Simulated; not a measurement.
**BaScO2F: a tetragonal deformation path**

Aim: for BaScO2F, follow a tetragonal deformation at fixed volume.

Computed with an electronic-structure code (DFT PBE, scalar-relativistic, plane waves, PAW, unless a step's input says otherwise).

1 further run of the same task is left out (it didn't finish).

## 1. Starting point

Symmetry: P4/mmm, No. 123, tetragonal system. The conventional cell has a = 4.192 Å, b = 4.192 Å, c = 4.196 Å, α = 90.00°, β = 90.00°, γ = 90.00°. Around Ba (site symmetry 4/mmm) lie 4 F at 2.96 Å and 8 O at 2.97 Å. Around Sc (site symmetry 4/mmm) lie 4 O at 2.10 Å and 2 F at 2.10 Å. O (site symmetry mmm) is surrounded by 2 Sc at 2.10 Å and 4 Ba at 2.97 Å. Around F (site symmetry 4/mmm) lie 2 Sc at 2.10 Å and 4 Ba at 2.96 Å.

As a file:

```cif
data_structure
_symmetry_space_group_name_H-M 'P4/mmm'
_symmetry_Int_Tables_number 123
_cell_length_a 4.1924
_cell_length_b 4.1924
_cell_length_c 4.1956
_cell_angle_alpha 90.000
_cell_angle_beta 90.000
_cell_angle_gamma 90.000
_cell_volume 73.74
loop_
_atom_site_label
_atom_site_type_symbol
_atom_site_symmetry_multiplicity
_atom_site_Wyckoff_symbol
_atom_site_fract_x
_atom_site_fract_y
_atom_site_fract_z
_atom_site_occupancy
Ba1 Ba 1 d 0.50000 0.50000 0.50000 1
Sc1 Sc 1 a 0.00000 0.00000 0.00000 1
O1 O 2 f 0.50000 0.00000 0.00000 1
F1 F 1 b 0.00000 0.00000 0.50000 1
```

It goes back to an entry of the Materials Project, which need not be the stable form.

This cell was relaxed beforehand with the same method: volume 14.75 Å³/atom, gap on the mesh 3.09 eV.

## 2. The undisturbed cell

The input, input.yaml:

```yaml
crystal:
  lattice:
    - [4.19236228, 0.0, 0.0]
    - [0.0, 4.19236228, 0.0]
    - [0.0, 0.0, 4.1955684566]
  atoms:
    - { symbol: Ba, position: [0.5, 0.5, 0.5] }
    - { symbol: Sc, position: [0.0, 0.0, 0.0] }
    - { symbol: O, position: [0.5, 0.0, 0.0] }
    - { symbol: O, position: [0.0, 0.5, 0.0] }
    - { symbol: F, position: [0.0, 0.0, 0.5] }
basis:
  ecutwfc: 420
kpoints:
  mp_grid: { grid: [6, 6, 6] }
hamiltonian:
  xc: pbe
scf:
  occupations: { method: gaussian, width: 0.05 }
output:
  forces: true
  stress: true
  eigenvalues: true
  write_density: true
  write_potential: true
  elf: true
  volumetric_format: npy
```

Run with:

```sh
$ dft run input.yaml --threads 1 --pin off --max-ram 2560MiB --backend cpu --events-out ev --progress --plain --runs-dir out
```

Standard output:

```text
Warning: RAYON_NUM_THREADS=1 ignored (pool sized by the plan → 1); use --threads N
Engine: dft, x86_64-unknown-linux-gnu
Pseudopotentials: kind: paw
Pseudopotential: Ba, paw, valence charge 10, recommended cutoff 420 eV (normal), Ba.paw
Pseudopotential: Sc, paw, valence charge 11, recommended cutoff 420 eV (normal), Sc.paw
Pseudopotential: O, paw, valence charge 6, recommended cutoff 420 eV (normal), O.paw
Pseudopotential: F, paw, valence charge 7, recommended cutoff 420 eV (normal), F.paw
Functional definition: PBE
  parameter kappa = 0.804
  parameter beta = 0.06672455060314922
  exchange = pbe_x(kappa = kappa, mu = beta*pi^2/3)
  correlation = pbe_c(beta = beta)
Crystal: 5 atoms, lattice volume = 73.741 Å³
Basis set: ecut = 420 eV, 1419 PW (Γ), exchange–correlation on 60×60×60 points (8 copies of the dense FFT grid, shifted against one another)
Bands: 25, of which v1, the nominal top of the filled ones, is band 20 counted from 1 (19 counted from 0)
Symmetry: 16 space group operations
Space group: P4/mmm (ITA 123), of the structure as read, at distance tolerance 4.2e-5 Å
k-points: 40 of 216
Non-local potential: Ba, projectors of the file, l = 0: 3, l = 1: 2, l = 2: 2, l = 3: 2
Non-local potential: Sc, projectors of the file, l = 0: 3, l = 1: 2, l = 2: 3, l = 3: 1
Non-local potential: O, projectors of the file, l = 0: 2, l = 1: 2, l = 2: 1
Non-local potential: F, projectors of the file, l = 0: 2, l = 1: 2, l = 2: 1
PAW form: soft (Blöchl's): semilocal exchange-correlation on the pseudo side does not see the compensation charge
PAW one-centre angular grid: Ba, 194 points (default); XC on 64 Gauss nodes
PAW one-centre angular grid: Sc, 590 points (default); XC on 64 Gauss nodes
PAW one-centre angular grid: O, 110 points (default); XC on 64 Gauss nodes
PAW one-centre angular grid: F, 110 points (default); XC on 64 Gauss nodes
Initial density: superposition of atomic densities (neutral atoms: chi_scale 0, normalization atom), corrected by the library's trained network
Initial wavefunctions: pseudopotential atomic-orbital guess
Functional: x = pbe(κ = 0.804, μ = 0.2195149727645171), c = pbe(β = 0.06672455060314922)
SCF iter   1: F=—  HF=-10037.807467 eV  |F-HF|=—  |Δ(HF+E_count)|=         —  Δρ=2.38e-3  dr2=3.27e-3  ethr=1.77e-3  ⟨swp⟩=6.9  Hψ=5273  notcnv=0
preconditioner: auto → Resta (q_TF=auto, 2.464 Å⁻¹)  ε∞=4.9  [insulator: Δε(μ)=3.116 eV  Ē_g=11.553 eV  σ=0.050 eV  W_gap=1.00  n_scr=18 (ndim 8)  ℏωp=22.9 eV  f_vac=0.000  D(μ)=0.00/eV (n_scr^D=0)  ε∞_Penn≈4.9]
SCF iter   2: F=—  HF=-10037.807275 eV  |F-HF|=—  |Δ(HF+E_count)|=   1.93e-4  Δρ=1.23e-3  dr2=5.69e-4  ethr=8.16e-6  ⟨swp⟩=2.0  Hψ=2089  notcnv=0  defer=6
SCF iter   3: F=—  HF=-10037.807306 eV  |F-HF|=—  |Δ(HF+E_count)|=   3.15e-5  Δρ=5.44e-4  dr2=1.15e-4  ethr=1.42e-6  ⟨swp⟩=2.0  Hψ=1572  notcnv=0  defer=7
SCF iter   4: F=—  HF=-10037.807377 eV  |F-HF|=—  |Δ(HF+E_count)|=   7.07e-5  Δρ=2.17e-4  dr2=2.83e-5  ethr=2.87e-7  ⟨swp⟩=2.4  Hψ=1619  notcnv=0  defer=7
SCF iter   5: F=—  HF=-10037.807898 eV  |F-HF|=—  |Δ(HF+E_count)|=   5.21e-4  Δρ=6.50e-5  dr2=3.38e-6  ethr=7.09e-8  ⟨swp⟩=2.1  Hψ=1745  notcnv=0  defer=7
SCF iter   6: F=—  HF=-10037.807899 eV  |F-HF|=—  |Δ(HF+E_count)|=   1.02e-6  Δρ=2.01e-5  dr2=2.65e-7  ethr=8.44e-9  ⟨swp⟩=2.0  Hψ=1474  notcnv=0  defer=7
SCF iter   7: F=-10037.807899 eV  HF=-10037.807899 eV  |F-HF|=7.40e-9  |Δ(HF+E_count)|=   4.67e-8  Δρ=3.42e-6  dr2=1.48e-8  ethr=2.50e-10  ⟨swp⟩=12.2  Hψ=7378  notcnv=0
SCF 1 converged in 7 iterations: F = -10037.807899 eV  dr2 = 1.48e-8
SCF converged after 7 iterations
Free energy (F): -10037.807899 eV
Harris-Foulkes:  -10037.807899 eV  (|F-HF|=7.40e-9)
Internal energy: -10037.807899 eV  (E = F + TS)
E sigma→0 (E₀):  -10037.807899 eV
Fermi energy:    10.847763 eV
--- Per-component energies (eV) ---
  E_band       = -172.297351
  E_kinetic    = 990.487727
  E_local      = -2329.264532  (includes V_loc(G=0)·N_el)
  E_nonlocal   = 304.425949
  E_hartree    = 854.926260
  E_xc         = -504.319527
  E_vxc        = -561.327556  (∫ρ·V_xc dr)
  E_paw        = -6696.139111  (= ΣΔE_a)
  E_vpaw       = -286.478312  (= ΣTr[D̂ρ^β])
  E_aug_tail   = 0.006954  (compensation charges beyond the density's cutoff)
  E_ewald      = -2657.931619
  E_smearing   = -0.000000  (= −TS)
  E_closure    = -0.000000  (closes the sum)
  Σ components = -10037.807899   (vs F -10037.807899, Δ=0.00e0)
--- Forces (eV/Å), atoms counted from 1 ---
  atom   1  Ba     0.00000000     0.00000000     0.00000000
  atom   2  Sc     0.00000000     0.00000000     0.00000000
  atom   3  O      0.00000000     0.00000000     0.00000000
  atom   4  O      0.00000000     0.00000000     0.00000000
  atom   5  F      0.00000000     0.00000000     0.00000000
  max |Σ_I F_I| component: 2.04e-29 eV/Å
--- Stress (GPa, compression-positive) ---
       -0.002157       0.000000       0.000000
        0.000000      -0.002157       0.000000
        0.000000       0.000000      -0.004295
  P = ⅓ Tr σ = -0.0029 GPa (-0.029 kbar)
--- Band table (eV; the first three rows and the last of 40) ---
  k-point 0: bands = ["-38.7230", "-17.6436", "-17.2965", "-17.2965", "-16.9107", "-14.8706", "-6.9265", "-6.5491", "-2.0849", "-2.0849", "-1.8427", "3.6569", "3.9595", "3.9595", "7.6602", "7.6602", "8.1717", "8.1894", "8.9405", "8.9405", "12.3923", "12.3923", "12.6123", "12.7560", "13.0525"]
  k-point 1: bands = ["-38.7222", "-17.8097", "-17.2955", "-17.2955", "-16.8672", "-14.6643", "-7.0042", "-6.5428", "-2.0674", "-2.0674", "-1.7751", "3.3532", "3.9242", "3.9242", "7.5029", "7.5029", "7.8660", "7.9470", "8.8984", "8.8984", "12.6719", "12.6719", "12.6914", "13.1873", "13.5086"]
  k-point 2: bands = ["-38.7206", "-18.0722", "-17.2936", "-17.2936", "-16.8123", "-14.2845", "-7.1551", "-6.5301", "-2.0317", "-2.0317", "-1.6428", "2.7806", "3.8553", "3.8553", "7.2107", "7.2107", "7.3396", "7.5692", "8.8337", "8.8337", "12.8700", "13.2119", "13.2119", "14.1239", "14.4302"]
  k-point 39: bands = ["-38.7168", "-18.1415", "-17.3941", "-17.3941", "-16.7422", "-14.1390", "-6.2175", "-6.2175", "-2.5592", "-2.5592", "-2.2357", "2.4555", "3.8939", "3.8939", "5.9564", "6.4582", "7.0317", "8.0104", "8.0104", "9.3038", "13.7037", "14.5637", "14.5637", "14.7630", "14.7630"]
```

Run time: 3 s. Hardware: 1 thread of Intel Xeon 6975P-C (Granite Rapids), shared host; peak memory 0.45 GiB.

Density in a lattice plane of the grid's cell (edges 4.19 and 4.20 Å, at 0.000 of the third edge), which holds Sc and O and F.

Values in e/Å³, 12 rows by 12 columns:
```
 6.22  4.46  1.38  0.41  0.90  3.11  4.74  3.11  0.90  0.41  1.38  4.46
 2.17  1.34  0.40  0.20  0.38  0.89  1.26  0.89  0.38  0.20  0.40  1.34
 0.47  0.33  0.16  0.10  0.14  0.22  0.27  0.22  0.14  0.10  0.16  0.33
 1.25  0.80  0.30  0.10  0.06  0.07  0.08  0.07  0.06  0.10  0.30  0.80
 7.51  3.88  0.84  0.16  0.05  0.04  0.04  0.04  0.05  0.16  0.84  3.88
13.36  7.01  1.30  0.20  0.05  0.03  0.03  0.03  0.05  0.20  1.30  7.01
 7.51  3.88  0.84  0.16  0.05  0.04  0.04  0.04  0.05  0.16  0.84  3.88
 1.25  0.80  0.30  0.10  0.06  0.07  0.08  0.07  0.06  0.10  0.30  0.80
 0.47  0.33  0.16  0.10  0.14  0.22  0.27  0.22  0.14  0.10  0.16  0.33
 2.17  1.34  0.40  0.20  0.38  0.89  1.26  0.89  0.38  0.20  0.40  1.34
 6.22  4.46  1.38  0.41  0.90  3.11  4.74  3.11  0.90  0.41  1.38  4.46
 7.32  6.23  2.22  0.57  1.32  5.20  7.45  5.20  1.32  0.57  2.22  6.23
```
Columns run along the first of these edges and rows up along the second, over one cell in 12 and 12 even steps from the bottom left corner. Atoms in the plane (fractional): Sc at (0.00, 0.00), O at (0.50, 0.00), F at (0.00, 0.50).

ELF in the same plane.

Ten even steps from '0' (0.00) to '9' (0.82):
```
247873259986568995237874
789852259999999995225898
988631148999999984113688
543200136789998763100234
111000013567776531000011
554321001234443210012345
998753100011111000135789
999985200000000000258999
689997410000000001479998
568997410000000001479986
689997410000000001479998
999985200000000000258999
998753100011111000135789
554321001234443210012345
111000013567776531000011
543200136789998763100234
988631148999999984113688
789852259999999995225898
247873259986568995237874
015874269984348996247851
```
Columns run along the first of these edges and rows up along the second, over one cell in 24 and 20 even steps from the bottom left corner. Atoms in the plane (fractional): Sc at (0.00, 0.00), O at (0.50, 0.00), F at (0.00, 0.50).

Both are smooth fields of the valence electrons: close to the nuclei they are not physical.

Maxima of ELF outside the ion cores: 0.83 in the shell around O, 0.6 Å from O; 0.82 in the shell around F, 0.6 Å from F.

The reference gives a free energy of -10037.8079 eV, pressure 0.00 GPa, largest force 0.000 eV/Å and gap on the mesh 3.09 eV.

## 3. Setting up a tetragonal deformation path

At fixed volume and fractional coordinates, lengths along (0.000, 0.000, 1.000) are scaled against those across it; ρ is that ratio over its starting value.

## 4. At ρ = 0.850

Edit input.yaml of step 2 so:

```diff
@@ -2,5 +2,5 @@
   lattice:
-    - [4.19236228, 0.0, 0.0]
-    - [0.0, 4.19236228, 0.0]
-    - [0.0, 0.0, 4.1955684566]
+    - [4.4257393159, 0.0, 0.0]
+    - [0.0, 4.4257393159, 0.0]
+    - [0.0, 0.0, 3.7647553756]
   atoms:
@@ -23,5 +23 @@
   eigenvalues: true
-  write_density: true
-  write_potential: true
-  elf: true
-  volumetric_format: npy
```

Run with:

```sh
$ dft run input.yaml --threads 1 --pin off --max-ram 2560MiB --backend cpu --events-out ev --progress --plain --runs-dir out
```

Standard output, cut to the lines that bear on the results:

```text
Warning: RAYON_NUM_THREADS=1 ignored (pool sized by the plan → 1); use --threads N
[...]
Pseudopotentials: kind: paw
Pseudopotential: Ba, paw, valence charge 10, recommended cutoff 420 eV (normal), Ba.paw
Pseudopotential: Sc, paw, valence charge 11, recommended cutoff 420 eV (normal), Sc.paw
Pseudopotential: O, paw, valence charge 6, recommended cutoff 420 eV (normal), O.paw
Pseudopotential: F, paw, valence charge 7, recommended cutoff 420 eV (normal), F.paw
[...]
  atom   2  Sc    -0.00000000     0.00000000     0.00000000
  atom   3  O      0.00000000     0.00000000     0.00000000
  atom   4  O      0.00000000    -0.00000000     0.00000000
  atom   5  F      0.00000000     0.00000000     0.00000000
[...]
--- Stress (GPa, compression-positive) ---
       -8.766270       0.000000       0.000000
        0.000000      -8.766270       0.000000
        0.000000       0.000000      27.300989
  P = ⅓ Tr σ = 3.2561 GPa (32.561 kbar)
--- Band table (eV; the first three rows and the last of 40) ---
[... band rows left out ...]
[...]
```

Run time: 2.3 s. Hardware: 1 thread of Intel Xeon 6975P-C (Granite Rapids), shared host; peak memory 0.44 GiB.

## 5. Variant: xc_grid 1, scf.algorithm density_mixing

Edit input.yaml of step 4 so:

```diff
@@ -13,2 +13,3 @@
   ecutwfc: 420
+  xc_grid: 1
 kpoints:
@@ -19,5 +20,6 @@
   occupations: { method: gaussian, width: 0.05 }
+  algorithm: density_mixing
 output:
   forces: true
+  eigenvalues: true
   stress: true
-  eigenvalues: true
```

Run with:

```sh
$ dft run input.yaml --threads 1 --pin off --max-ram 2560MiB --backend cpu --events-out ev --progress --plain --runs-dir out
```

Standard output, cut to the lines that bear on the results:

```text
Warning: RAYON_NUM_THREADS=1 ignored (pool sized by the plan → 1); use --threads N
[...]
Pseudopotentials: kind: paw
Pseudopotential: Ba, paw, valence charge 10, recommended cutoff 420 eV (normal), Ba.paw
Pseudopotential: Sc, paw, valence charge 11, recommended cutoff 420 eV (normal), Sc.paw
Pseudopotential: O, paw, valence charge 6, recommended cutoff 420 eV (normal), O.paw
Pseudopotential: F, paw, valence charge 7, recommended cutoff 420 eV (normal), F.paw
[...]
  atom   2  Sc     0.00000000     0.00000000     0.00000000
  atom   3  O     -0.00000000     0.00000000     0.00000000
  atom   4  O      0.00000000     0.00000000     0.00000000
  atom   5  F      0.00000000     0.00000000     0.00000000
[...]
--- Stress (GPa, compression-positive) ---
       -8.760484       0.000000       0.000000
        0.000000      -8.760484       0.000000
        0.000000       0.000000      27.300786
  P = ⅓ Tr σ = 3.2599 GPa (32.599 kbar)
--- Band table (eV; the first three rows and the last of 40) ---
[... band rows left out ...]
[...]
```

It took 2.2 s on 1 thread of Intel Xeon 6975P-C (Granite Rapids), shared host; peak memory 0.44 GiB.

```
    run     ending  energy change  pressure (GPa)  gap (eV)  force (eV/Å)  cycles   time
 step 4  converged              0             3.3      3.07          0.00       7  2.3 s
variant  converged  -0.1 meV/atom             3.3      3.07          0.00       7  2.2 s
```

Changing the numerical grids and solver leaves the energy as it was (-0.1 meV/atom).

## 6. ρ = 1.200

Edit input.yaml of step 4 so:

```diff
@@ -2,5 +2,5 @@
   lattice:
-    - [4.4257393159, 0.0, 0.0]
-    - [0.0, 4.4257393159, 0.0]
-    - [0.0, 0.0, 3.7647553756]
+    - [3.9451639516, 0.0, 0.0]
+    - [0.0, 3.9451639516, 0.0]
+    - [0.0, 0.0, 4.7378172952]
   atoms:
```

Run with:

```sh
$ dft run input.yaml --threads 1 --pin off --max-ram 2560MiB --backend cpu --events-out ev --progress --plain --runs-dir out
```

Standard output, cut to the lines that bear on the results:

```text
Warning: RAYON_NUM_THREADS=1 ignored (pool sized by the plan → 1); use --threads N
[...]
Pseudopotentials: kind: paw
Pseudopotential: Ba, paw, valence charge 10, recommended cutoff 420 eV (normal), Ba.paw
Pseudopotential: Sc, paw, valence charge 11, recommended cutoff 420 eV (normal), Sc.paw
Pseudopotential: O, paw, valence charge 6, recommended cutoff 420 eV (normal), O.paw
Pseudopotential: F, paw, valence charge 7, recommended cutoff 420 eV (normal), F.paw
[...]
  atom   2  Sc     0.00000000     0.00000000     0.00000000
  atom   3  O      0.00000000     0.00000000     0.00000000
  atom   4  O      0.00000000     0.00000000     0.00000000
  atom   5  F      0.00000000     0.00000000     0.00000000
[...]
--- Stress (GPa, compression-positive) ---
       16.970108       0.000000       0.000000
        0.000000      16.970108       0.000000
        0.000000       0.000000     -12.865348
  P = ⅓ Tr σ = 7.0250 GPa (70.250 kbar)
--- Band table (eV; the first three rows and the last of 40) ---
[... band rows left out ...]
[...]
```

Wall time 2.5 s (1 thread of Intel Xeon 6975P-C (Granite Rapids), shared host); peak memory 0.44 GiB.

## 7. ρ = 0.920

Edit input.yaml of step 6 so:

```diff
@@ -2,5 +2,5 @@
   lattice:
-    - [3.9451639516, 0.0, 0.0]
-    - [0.0, 3.9451639516, 0.0]
-    - [0.0, 0.0, 4.7378172952]
+    - [4.310518656, 0.0, 0.0]
+    - [0.0, 4.310518656, 0.0]
+    - [0.0, 0.0, 3.968709979]
   atoms:
```

Run with:

```sh
$ dft run input.yaml --threads 1 --pin off --max-ram 2560MiB --backend cpu --events-out ev --progress --plain --runs-dir out
```

Standard output, cut to the lines that bear on the results:

```text
[...]
SCF converged after 7 iterations
Free energy (F): -10037.607129 eV
[...]
E sigma→0 (E₀):  -10037.607129 eV
Fermi energy:    10.650794 eV
[...]
--- Forces (eV/Å), atoms counted from 1 ---
  atom   1  Ba     0.00000000     0.00000000     0.00000000
  atom   2  Sc    -0.00000000     0.00000000     0.00000000
  atom   3  O      0.00000000    -0.00000000     0.00000000
  atom   4  O      0.00000000     0.00000000     0.00000000
  atom   5  F      0.00000000     0.00000000     0.00000000
[...]
--- Stress (GPa, compression-positive) ---
       -4.957335       0.000000       0.000000
        0.000000      -4.957335       0.000000
        0.000000       0.000000      11.327971
  P = ⅓ Tr σ = 0.4711 GPa (4.711 kbar)
--- Band table (eV; the first three rows and the last of 40) ---
[... band rows left out ...]
[...]
```

Run time: 2.3 s. Hardware: 1 thread of Intel Xeon 6975P-C (Granite Rapids), shared host; peak memory 0.45 GiB.

## 8. Changed: xc revpbe, hubbard.sites [{species: Sc, l: d, u_eff: 2.0}], hubbard.double_counting amf, ecutwfc left out

Edit input.yaml of step 7 so:

```diff
@@ -11,4 +11,2 @@
     - { symbol: F, position: [0.0, 0.0, 0.5] }
-basis:
-  ecutwfc: 420
 kpoints:
@@ -16,3 +14,4 @@
 hamiltonian:
-  xc: pbe
+  xc: revpbe
+  hubbard: { sites: [{ species: Sc, l: d, u_eff: 2.0 }], double_counting: amf }
 scf:
@@ -21,3 +20,3 @@
   forces: true
+  eigenvalues: true
   stress: true
-  eigenvalues: true
```

Run with:

```sh
$ dft run input.yaml --threads 1 --pin off --max-ram 2560MiB --backend cpu --events-out ev --progress --plain --runs-dir out
```

Standard output, cut to the lines that bear on the results:

```text
Warning: RAYON_NUM_THREADS=1 ignored (pool sized by the plan → 1); use --threads N
Ba: projections on atomic orbitals take those of the free atom [Kr 4d10] 5s2 5p6 6s2, of charge +0.00 (hamiltonian.pseudopotentials.projection_atoms); the dataset's partial waves leave at most 9.7e-6 of an orbital's norm unspanned inside its sphere
[...]
  atom   3  O      0.00000000     0.00000000     0.00000000
  atom   4  O      0.00000000     0.00000000     0.00000000
  atom   5  F     -0.00000000     0.00000000     0.00000000
[...]
--- Stress (GPa, compression-positive) ---
       -2.329876       0.000000       0.000000
        0.000000      -2.329876       0.000000
        0.000000       0.000000      14.262978
  P = ⅓ Tr σ = 3.2011 GPa (32.011 kbar)
--- Band table (eV; the first three rows and the last of 40) ---
[... band rows left out ...]
[...]
Occupation matrices written to <dir>
```

Wall time 5.1 s (1 thread of Intel Xeon 6975P-C (Granite Rapids), shared host); peak memory 0.5 GiB.

```
    run     ending   energy change  pressure (GPa)  gap (eV)  force (eV/Å)  cycles   time
 step 7  converged               -             0.5      3.19          0.00       7  2.3 s
variant  converged  not comparable             3.2      3.26          0.00      10  5.1 s
```

After a change of functional the difference of the totals has no physical meaning; the pressure goes from 0.5 to 3.2 GPa and the gap on the mesh goes from 3.19 to 3.26 eV. The Hubbard U changed too. Cost: 10 SCF cycles against 7, 5.1 s against 2.3 s.

## 9. Point ρ = 1.100

Edit input.yaml of step 7 so:

```diff
@@ -2,5 +2,5 @@
   lattice:
-    - [4.310518656, 0.0, 0.0]
-    - [0.0, 4.310518656, 0.0]
-    - [0.0, 0.0, 3.968709979]
+    - [4.0612642026, 0.0, 0.0]
+    - [0.0, 4.0612642026, 0.0]
+    - [0.0, 0.0, 4.4708071319]
   atoms:
```

Run with:

```sh
$ dft run input.yaml --threads 1 --pin off --max-ram 2560MiB --backend cpu --events-out ev --progress --plain --runs-dir out
```

Standard output, cut to the lines that bear on the results:

```text
[...]
SCF converged after 7 iterations
Free energy (F): -10037.572886 eV
[...]
E sigma→0 (E₀):  -10037.572886 eV
Fermi energy:    11.076774 eV
[...]
--- Forces (eV/Å), atoms counted from 1 ---
  atom   1  Ba     0.00000000    -0.00000000     0.00000000
  atom   2  Sc    -0.00000000     0.00000000     0.00000000
  atom   3  O      0.00000000     0.00000000     0.00000000
  atom   4  O      0.00000000    -0.00000000     0.00000000
  atom   5  F      0.00000000     0.00000000     0.00000000
[...]
--- Stress (GPa, compression-positive) ---
        7.587873       0.000000       0.000000
        0.000000       7.587873       0.000000
        0.000000       0.000000      -8.230730
  P = ⅓ Tr σ = 2.3150 GPa (23.150 kbar)
--- Band table (eV; the first three rows and the last of 40) ---
[... band rows left out ...]
[...]
```

It took 2.3 s on 1 thread of Intel Xeon 6975P-C (Granite Rapids), shared host; peak memory 0.44 GiB.

(Continued in part 2 of 3.)
